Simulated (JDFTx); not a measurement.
# RuW (P-6m2) in JDFTx: equation of state

Aim: energy against volume of RuW in PBEsol, for its equilibrium volume and stiffness.

Everything below comes from runs of JDFTx 1.7.0 (patched build). Logs are shortened: lines on timing, memory, paths and dates and some standing lists are left out, and cuts for length are marked. The log counts tension as positive stress, the text compression.

## 1. The structure

Symmetry: P-6m2, No. 187, hexagonal system. Conventional cell: a = 2.767 Å, b = 2.767 Å, c = 4.462 Å, α = 90.00°, β = 90.00°, γ = 120.00°. Around W (site symmetry -6m2) lie 6 Ru at 2.74 Å and 6 W at 2.77 Å. Around Ru (site symmetry -6m2) lie 6 W at 2.74 Å and 6 Ru at 2.77 Å.

The cell comes from a database or a generator and needn't be the stable form of this composition.

## 2. Equation of state, PBEsol, 13.90 Å³/atom (volume scaled by 0.94)

RuW.in

```
lattice \
    5.1217762274    -2.5608881136     0.0000000000 \
    0.0000000000     4.4355883253     0.0000000000 \
    0.0000000000     0.0000000000     8.2602730596
coords-type Lattice
ion W      0.6666666667     0.3333333333     0.0000000000 1
ion Ru     0.0000000000     0.0000000000     0.5000000000 1

ion-species pseudo/W.upf
ion-species pseudo/Ru.upf
elec-cutoff 42 336
elec-ex-corr gga-PBEsol
kpoint-folding 11 11 6
elec-smearing Fermi 0.0018374661
elec-n-bands 22
electronic-SCF nIterations 100 energyDiffThreshold 1e-09
electronic-minimize nIterations 30 energyDiffThreshold 1e-7
forces-output-coords Cartesian

dump-name run.$VAR
dump End Ecomponents EigStats BandEigs Kpoints Forces Stress
```

Potentials or basis: PseudoDojo-SR-PBEsol-0.4.1-standard with smoothed tails.

Command:

```console
> jdftx -c 1 -i RuW.in -o RuW.out
```

The program printed:

```text
*************** JDFTx 1.7.0 (patched build) ***************

Input parsed successfully to the following command list (including defaults):

basis kpoint-dependent
coords-type Lattice
core-overlap-check vector
coulomb-interaction Periodic
davidson-band-ratio 1.1
dump End Forces BandEigs EigStats Ecomponents Stress Kpoints
dump-name run.$VAR
elec-cutoff 42 336
elec-eigen-algo Davidson
elec-ex-corr gga-PBEsol
elec-n-bands 22 1
elec-smearing Fermi 0.00183747
electronic-minimize  \
	dirUpdateScheme      FletcherReeves \
	linminMethod         DirUpdateRecommended \
	nIterations          30 \
	history              15 \
	knormThreshold       0 \
	maxThreshold         no \
	energyDiffThreshold  1e-07 \
	nEnergyDiff          2 \
	convergeAll          no \
	alphaTstart          1 \
	alphaTmin            1e-10 \
	updateTestStepSize   yes \
	alphaTreduceFactor   0.1 \
	alphaTincreaseFactor 3 \
	nAlphaAdjustMax      3 \
	wolfeEnergy          0.0001 \
	wolfeGradient        0.9 \
	abortOnFailedStep    no \
	fdTest               no
electronic-scf  \
	nIterations	100 \
	energyDiffThreshold	1e-09 \
	residualThreshold	1e-07 \
	mixFraction	0.5 \
	qMetric	0.8 \
	history	10 \
	nEigSteps	2 \
	eigDiffThreshold	1e-08 \
	mixedVariable	Density \
	qKerker	0.8 \
	qKappa	-1 \
	verbose	no \
	mixFractionMag	1.5
exchange-regularization WignerSeitzTruncated
fluid None
fluid-ex-corr lda-TF lda-PZ
fluid-gummel-loop 10 1.000000e-05
fluid-minimize  \
	dirUpdateScheme      PolakRibiere \
	linminMethod         DirUpdateRecommended \
	nIterations          100 \
	history              15 \
	knormThreshold       0 \
	maxThreshold         no \
	energyDiffThreshold  0 \
	nEnergyDiff          2 \
	convergeAll          no \
	alphaTstart          1 \
	alphaTmin            1e-10 \
	updateTestStepSize   yes \
	alphaTreduceFactor   0.1 \
	alphaTincreaseFactor 3 \
	nAlphaAdjustMax      3 \
	wolfeEnergy          0.0001 \
	wolfeGradient        0.9 \
	abortOnFailedStep    no \
	fdTest               no
fluid-solvent H2O 55.338 ScalarEOS \
[... 123 lines left out ...]
    6S    l: 0   occupation:  2.0   eigenvalue: -0.211168
  Core radius for overlap checks: 2.00 bohrs.

Reading pseudopotential file 'pseudo/Ru.upf':
  'Ru' pseudopotential, 'PBESOL' functional
  Generated using ONCVPSP code by D. R. Hamann
  16 valence electrons, 4 orbitals, 6 projectors, 1001 radial grid points, with lMax = 2
    4S    l: 0   occupation:  2.0   eigenvalue: -2.804534
    4P    l: 1   occupation:  6.0   eigenvalue: -1.704433
    4D    l: 2   occupation:  7.0   eigenvalue: -0.191717
    5S    l: 0   occupation:  1.0   eigenvalue: -0.156874
  Core radius for overlap checks: 1.34 bohrs.

Initialized 2 species with 2 total atoms.

Folded 1 k-points by 11x11x6 to 726 k-points.

---------- Setting up k-points, bands, fillings ----------
Adding inversion symmetry to k-mesh for non-inversion-symmetric unit cell.
Reduced to 64 k-points under symmetry.
Computing the number of bands and number of electrons
Calculating initial fillings.
nElectrons:  30.000000   nBands: 22   nStates: 64

----- Setting up reduced wavefunction bases (one per k-point) -----
average nbasis = 2439.902 , ideal nbasis = 2439.687

---------- Setting up ewald sum ----------
Optimum gaussian width for ewald sums = 2.034825 bohr.
Real space sum over 1521 unit cells with max indices [  6  6  4  ]
Reciprocal space sum over 2057 terms with max indices [  5  5  8  ]

---------- Allocating electronic variables ----------
Initializing wave functions:  linear combination of atomic orbitals
Note: number of bands (22) exceeds available atomic orbitals (20)
W pseudo-atom occupations:   s ( 2 2 )  p ( 6 )  d ( 4 )
Ru pseudo-atom occupations:   s ( 2 0 )  p ( 6 )  d ( 8 )
	FillingsUpdate:  mu: +1.214046720  nElectrons: 30.000000
LCAOMinimize: Iter:   0  F: -160.2337429347164459  |grad|_K:  3.680e-02  alpha:  1.000e+00
LCAOMinimize: 	Step increased F by 1.309019e+00, reducing alpha to 4.507464e-02.
	FillingsUpdate:  mu: +1.149251711  nElectrons: 30.000000
LCAOMinimize: Iter:   1  F: -162.4930249044368793  |grad|_K:  3.307e-02  alpha:  4.507e-02  linmin: -1.649e-01  cgtest:  7.292e-01
[... 19 lines of inner loops ...]
LCAOMinimize: Iter:   8  F: -164.2804034559597710  |grad|_K:  1.498e-06  alpha:  5.743e-01  linmin:  8.035e-05  cgtest: -2.533e-04
	FillingsUpdate:  mu: +0.913786229  nElectrons: 30.000000
LCAOMinimize: Iter:   9  F: -164.2804034619018125  |grad|_K:  1.282e-07  alpha:  1.712e-01  linmin:  1.079e-04  cgtest:  6.503e-03
LCAOMinimize: Converged (|Delta F|<1.000000e-06 for 2 iters).

-------- Electronic minimization -----------
Will mix electronic density at each iteration.
	FillingsUpdate:  mu: +0.913786229  nElectrons: 30.000000
	FillingsUpdate:  mu: +0.897702837  nElectrons: 30.000000
SCF: Cycle:  0   F: -164.349422074771184   dF: -6.902e-02   |Residual|: 1.194e-01   |deigs|: 8.859e-02
	FillingsUpdate:  mu: +0.885431508  nElectrons: 30.000000
SCF: Cycle:  1   F: -164.342654842632868   dF: +6.767e-03   |Residual|: 7.309e-02   |deigs|: 2.256e-02
	FillingsUpdate:  mu: +0.884918459  nElectrons: 30.000000
SCF: Cycle:  2   F: -164.357629652327830   dF: -1.497e-02   |Residual|: 4.891e-02   |deigs|: 1.362e-02
	FillingsUpdate:  mu: +0.880498474  nElectrons: 30.000000
SCF: Cycle:  3   F: -164.365797642666337   dF: -8.168e-03   |Residual|: 1.117e-02   |deigs|: 7.203e-03
	FillingsUpdate:  mu: +0.881374183  nElectrons: 30.000000
SCF: Cycle:  4   F: -164.365897957713372   dF: -1.003e-04   |Residual|: 6.335e-03   |deigs|: 1.780e-03
	FillingsUpdate:  mu: +0.881001950  nElectrons: 30.000000
SCF: Cycle:  5   F: -164.366053638359375   dF: -1.557e-04   |Residual|: 1.002e-03   |deigs|: 6.619e-04
	FillingsUpdate:  mu: +0.880895317  nElectrons: 30.000000
SCF: Cycle:  6   F: -164.366055642756578   dF: -2.004e-06   |Residual|: 5.357e-04   |deigs|: 1.752e-04
	FillingsUpdate:  mu: +0.880947879  nElectrons: 30.000000
SCF: Cycle:  7   F: -164.366056324093563   dF: -6.813e-07   |Residual|: 5.424e-05   |deigs|: 8.566e-05
	FillingsUpdate:  mu: +0.880944692  nElectrons: 30.000000
SCF: Cycle:  8   F: -164.366056340579576   dF: -1.649e-08   |Residual|: 1.848e-05   |deigs|: 6.727e-06
	FillingsUpdate:  mu: +0.880945612  nElectrons: 30.000000
SCF: Cycle:  9   F: -164.366056343764683   dF: -3.185e-09   |Residual|: 4.431e-06   |deigs|: 2.685e-06
	FillingsUpdate:  mu: +0.880946010  nElectrons: 30.000000
SCF: Cycle: 10   F: -164.366056344464539   dF: -6.999e-10   |Residual|: 1.499e-06   |deigs|: 1.831e-06
	FillingsUpdate:  mu: +0.880946090  nElectrons: 30.000000
SCF: Cycle: 11   F: -164.366056344688673   dF: -2.241e-10   |Residual|: 6.298e-07   |deigs|: 1.484e-06
SCF: Converged (|Delta E|<1.000000e-09 for 2 iters).

Setting wave functions to eigenvectors of Hamiltonian

# Stress tensor in Cartesian coordinates [Eh/a0^3]:
[ -0.000604727 -1.36333e-14            0  ]
[ -1.36333e-14 -0.000604727            0  ]
[            0            0 -0.000449773  ]

# Ionic positions in lattice coordinates:
ion W   0.666666666683333   0.333333333316667   0.000000000000000 1
ion Ru   0.000000000016667  -0.000000000016667   0.500000000000000 1

# Forces in Cartesian coordinates:
force W   0.000000000000000  -0.000000000000000   0.000000000000000 1
force Ru  -0.000000000000000   0.000000000000000   0.000000000000000 1

# Energy components:
   Eewald =     -143.2520156059813985
       EH =       22.1152616370921749
     Eloc =      -95.6234083338212031
      Enl =       20.3247480753161796
      Exc =      -33.5357536626040158
 Exc_core =       12.4809337906804778
       KE =       53.1247057042716051
-------------------------------------
     Etot =     -164.3655283950461694
       TS =        0.0005279496425169
-------------------------------------
        F =     -164.3660563446886727

IonicMinimize: Iter:   0  F: -164.366056344688673  |grad|_K:       -nan
IonicMinimize: None of the convergence criteria satisfied after 0 iterations.

#--- Lowdin population analysis ---
# oxidation-state W +0.180
# oxidation-state Ru -0.003

Dumping 'run.eigStats' ...
	eMin: -1.819384 at state 0 ( [ +0.000000 +0.000000 +0.000000 ] spin 0 )
	HOMO: +0.880932 at state 13 ( [ +0.000000 +0.272727 +0.166667 ] spin 0 )
	mu  : +0.880946
	LUMO: +0.880954 at state 12 ( [ +0.000000 +0.272727 +0.000000 ] spin 0 )
	eMax: +1.485613 at state 8 ( [ +0.000000 +0.181818 +0.000000 ] spin 0 )
	HOMO-LUMO gap: +0.000022
	Optical gap  : +0.002175 at state 8 ( [ +0.000000 +0.181818 +0.000000 ] spin 0 )
Done!
```

Wall time 63 s (1 thread of AMD EPYC 9R45 (Zen 5), shared host); peak memory 0.22 GiB.

Results:

| Quantity | Value |
| --- | --- |
| Free energy | -4472.6282 eV |
| Pressure | 16.3 GPa |
| Band gap on the k mesh | none (metal or under the smearing width) |

## 3. Equation of state, PBEsol, 14.20 Å³/atom (volume scaled by 0.96)

RuW.in, as its differences from that of step 2:

```diff
@@ -1,5 +1,5 @@
 lattice \
-    5.1217762274    -2.5608881136     0.0000000000 \
-    0.0000000000     4.4355883253     0.0000000000 \
-    0.0000000000     0.0000000000     8.2602730596
+    5.1578462624    -2.5789231312     0.0000000000 \
+    0.0000000000     4.4668258920     0.0000000000 \
+    0.0000000000     0.0000000000     8.3184459132
 coords-type Lattice
@@ -20,2 +20,2 @@
 dump-name run.$VAR
-dump End Ecomponents EigStats BandEigs Kpoints Forces Stress
+dump End Ecomponents EigStats BandEigs Kpoints Forces Stress ElecDensity Dtot KEdensity
```

Potentials or basis: PseudoDojo-SR-PBEsol-0.4.1-standard with smoothed tails.

Command:

```console
> jdftx -c 1 -i RuW.in -o RuW.out
```

It took 58 s on 1 thread of AMD EPYC 9R45 (Zen 5), shared host; peak memory 0.23 GiB.

Results (log left out):

```yaml
Free_energy: -4472.6735 eV
Pressure: 8.3 GPa
Band_gap_on_the_k_mesh: none (metal or under the smearing width)
```

## 4. Equation of state, PBEsol, 14.50 Å³/atom (volume scaled by 0.98)

RuW.in, as its differences from that of step 3:

```diff
@@ -1,5 +1,5 @@
 lattice \
-    5.1578462624    -2.5789231312     0.0000000000 \
-    0.0000000000     4.4668258920     0.0000000000 \
-    0.0000000000     0.0000000000     8.3184459132
+    5.1934187400    -2.5967093701     0.0000000000 \
+    0.0000000000     4.4976325614     0.0000000000 \
+    0.0000000000     0.0000000000     8.3758163188
 coords-type Lattice
```

Potentials or basis: PseudoDojo-SR-PBEsol-0.4.1-standard with smoothed tails.

Command:

```console
> jdftx -c 1 -i RuW.in -o RuW.out
```

The program printed:

```text
*************** JDFTx 1.7.0 (patched build) ***************

Input parsed successfully to the following command list (including defaults):
[... the input with its defaults ...]

---------- Setting up symmetries ----------

Found 24 point-group symmetries of the bravais lattice
Found 12 space-group symmetries with basis
Applied RMS atom displacement 1.49921e-10 bohrs to make symmetries exact.

---------- Initializing the Grid ----------
R =
[      5.19342     -2.59671            0  ]
[            0      4.49763            0  ]
[            0            0      8.37582  ]
unit cell volume = 195.643
G =
[    1.20984   0.698499         -0  ]
[          0      1.397          0  ]
[          0         -0   0.750158  ]
Minimum fftbox size, Smin = [  44  44  72  ]
Chosen fftbox size, S = [  48  48  72  ]

---------- Initializing tighter grid for wavefunction operations ----------
R =
[      5.19342     -2.59671            0  ]
[            0      4.49763            0  ]
[            0            0      8.37582  ]
unit cell volume = 195.643
G =
[    1.20984   0.698499         -0  ]
[          0      1.397          0  ]
[... 94 lines left out ...]

Setting wave functions to eigenvectors of Hamiltonian

# Stress tensor in Cartesian coordinates [Eh/a0^3]:
[ -8.82535e-05            0            0  ]
[            0 -8.82535e-05            0  ]
[            0            0  5.98794e-05  ]

# Ionic positions in lattice coordinates:
ion W   0.666666666683333   0.333333333316667   0.000000000000000 1
ion Ru   0.000000000016667  -0.000000000016667   0.500000000000000 1

# Forces in Cartesian coordinates:
force W   0.000000000000000   0.000000000000000   0.000000000000000 1
force Ru   0.000000000000000  -0.000000000000000   0.000000000000000 1

# Energy components:
   Eewald =     -141.2758733255397203
       EH =       22.8808317670062813
     Eloc =      -98.2384357050526376
      Enl =       20.3014199054728728
      Exc =      -33.4733721290311266
 Exc_core =       12.4809335101952055
       KE =       52.9566625480969080
-------------------------------------
     Etot =     -164.3678334288522365
       TS =        0.0005260416815455
-------------------------------------
        F =     -164.3683594705337896

IonicMinimize: Iter:   0  F: -164.368359470533790  |grad|_K:  0.000e+00
IonicMinimize: Converged (|grad|_K<1.000000e-04).

#--- Lowdin population analysis ---
# oxidation-state W +0.191
# oxidation-state Ru -0.007

Dumping 'run.eigStats' ...
	eMin: -1.863987 at state 0 ( [ +0.000000 +0.000000 +0.000000 ] spin 0 )
	HOMO: +0.837571 at state 8 ( [ +0.000000 +0.181818 +0.000000 ] spin 0 )
	mu  : +0.838687
	LUMO: +0.838763 at state 8 ( [ +0.000000 +0.181818 +0.000000 ] spin 0 )
	eMax: +1.431494 at state 8 ( [ +0.000000 +0.181818 +0.000000 ] spin 0 )
	HOMO-LUMO gap: +0.001192
	Optical gap  : +0.001192 at state 8 ( [ +0.000000 +0.181818 +0.000000 ] spin 0 )
Done!
```

Wall time 52 s (1 thread of AMD EPYC 9R45 (Zen 5), shared host); peak memory 0.24 GiB.

Results:

```
Free energy            : -4472.6909 eV
Pressure               : 1.1 GPa
Band gap on the k mesh : none (metal or under the smearing width)
```

## 5. Equation of state, PBEsol, 14.79 Å³/atom

RuW.in, as its differences from that of step 4:

```diff
@@ -1,5 +1,5 @@
 lattice \
-    5.1934187400    -2.5967093701     0.0000000000 \
-    0.0000000000     4.4976325614     0.0000000000 \
-    0.0000000000     0.0000000000     8.3758163188
+    5.2285104717    -2.6142552359     0.0000000000 \
+    0.0000000000     4.5280228924     0.0000000000 \
+    0.0000000000     0.0000000000     8.4324113890
 coords-type Lattice
```

Command:

```console
> jdftx -c 1 -i RuW.in -o RuW.out
```

Run time: 52 s. Hardware: 1 thread of AMD EPYC 9R45 (Zen 5), shared host; peak memory 0.24 GiB.

It converged, with:

| Item | Value |
| --- | --- |
| Free energy | -4472.6833 eV |
| Pressure | -5.2 GPa |
| Band gap on the k mesh | none (metal or under the smearing width) |

## 6. Equation of state, PBEsol, 15.09 Å³/atom (volume scaled by 1.02)

RuW.in, as its differences from that of step 5:

```diff
@@ -1,5 +1,5 @@
 lattice \
-    5.2285104717    -2.6142552359     0.0000000000 \
-    0.0000000000     4.5280228924     0.0000000000 \
-    0.0000000000     0.0000000000     8.4324113890
+    5.2631373780    -2.6315686889     0.0000000000 \
+    0.0000000000     4.5580106728     0.0000000000 \
+    0.0000000000     0.0000000000     8.4882568005
 coords-type Lattice
```

Potentials or basis: PseudoDojo-SR-PBEsol-0.4.1-standard with smoothed tails.

Command:

```console
> jdftx -c 1 -i RuW.in -o RuW.out
```

It took 56 s on 1 thread of AMD EPYC 9R45 (Zen 5), shared host; peak memory 0.24 GiB.

The run converged. Its results:

```yaml
Free_energy: -4472.6533 eV
Pressure: -11.0 GPa
Band_gap_on_the_k_mesh: none (metal or under the smearing width)
```

## 7. Equation of state, PBEsol, 15.38 Å³/atom (volume scaled by 1.04)

RuW.in, as its differences from that of step 6:

```diff
@@ -1,5 +1,5 @@
 lattice \
-    5.2631373780    -2.6315686889     0.0000000000 \
-    0.0000000000     4.5580106728     0.0000000000 \
-    0.0000000000     0.0000000000     8.4882568005
+    5.2973145524    -2.6486572763     0.0000000000 \
+    0.0000000000     4.5876089740     0.0000000000 \
+    0.0000000000     0.0000000000     8.5433768956
 coords-type Lattice
```

Command:

```console
> jdftx -c 1 -i RuW.in -o RuW.out
```

It took 56 s on 1 thread of AMD EPYC 9R45 (Zen 5), shared host; peak memory 0.25 GiB.

Results (log left out):

```yaml
Free_energy: -4472.6034 eV
Pressure: -16.1 GPa
Band_gap_on_the_k_mesh: none (metal or under the smearing width)
```

## 8. Equation of state, PBEsol, 15.68 Å³/atom (volume scaled by 1.06)

RuW.in, as its differences from that of step 7:

```diff
@@ -1,5 +1,5 @@
 lattice \
-    5.2973145524    -2.6486572763     0.0000000000 \
-    0.0000000000     4.5876089740     0.0000000000 \
-    0.0000000000     0.0000000000     8.5433768956
+    5.3310563191    -2.6655281596     0.0000000000 \
+    0.0000000000     4.6168302012     0.0000000000 \
+    0.0000000000     0.0000000000     8.5977947760
 coords-type Lattice
```

Command:

```console
> jdftx -c 1 -i RuW.in -o RuW.out
```

It took 54 s on 1 thread of AMD EPYC 9R45 (Zen 5), shared host; peak memory 0.25 GiB.

Results (log left out):

| Item | Value |
| --- | --- |
| Free energy | -4472.5355 eV |
| Pressure | -20.7 GPa |
| Band gap on the k mesh | none (metal or under the smearing width) |

## 9. Equation of state, PBEsol

Potentials or basis: PseudoDojo-SR-PBEsol-0.4.1-standard with smoothed tails.

This step only gathers the single runs of the series.

What came out:

```
Equilibrium volume                        : 14.55 Å³/atom
Bulk modulus at fixed shape and positions : 326 GPa
Pressure derivative of the bulk modulus   : 4.5
```

Energy against volume, from the lowest point:
```
volume (Å³/atom)  energy (meV/atom)
          13.904              31.34
          14.200               8.69
          14.496               0.00
          14.791               3.80
          15.087              18.79
          15.383              43.78
          15.679              77.70
```

Caveat: the cell was scaled at fixed shape and fractional positions, which overstates the stiffness of a crystal with free parameters, most of all of layers and chains. The run has no spin-orbit coupling, so splittings on W are missing.
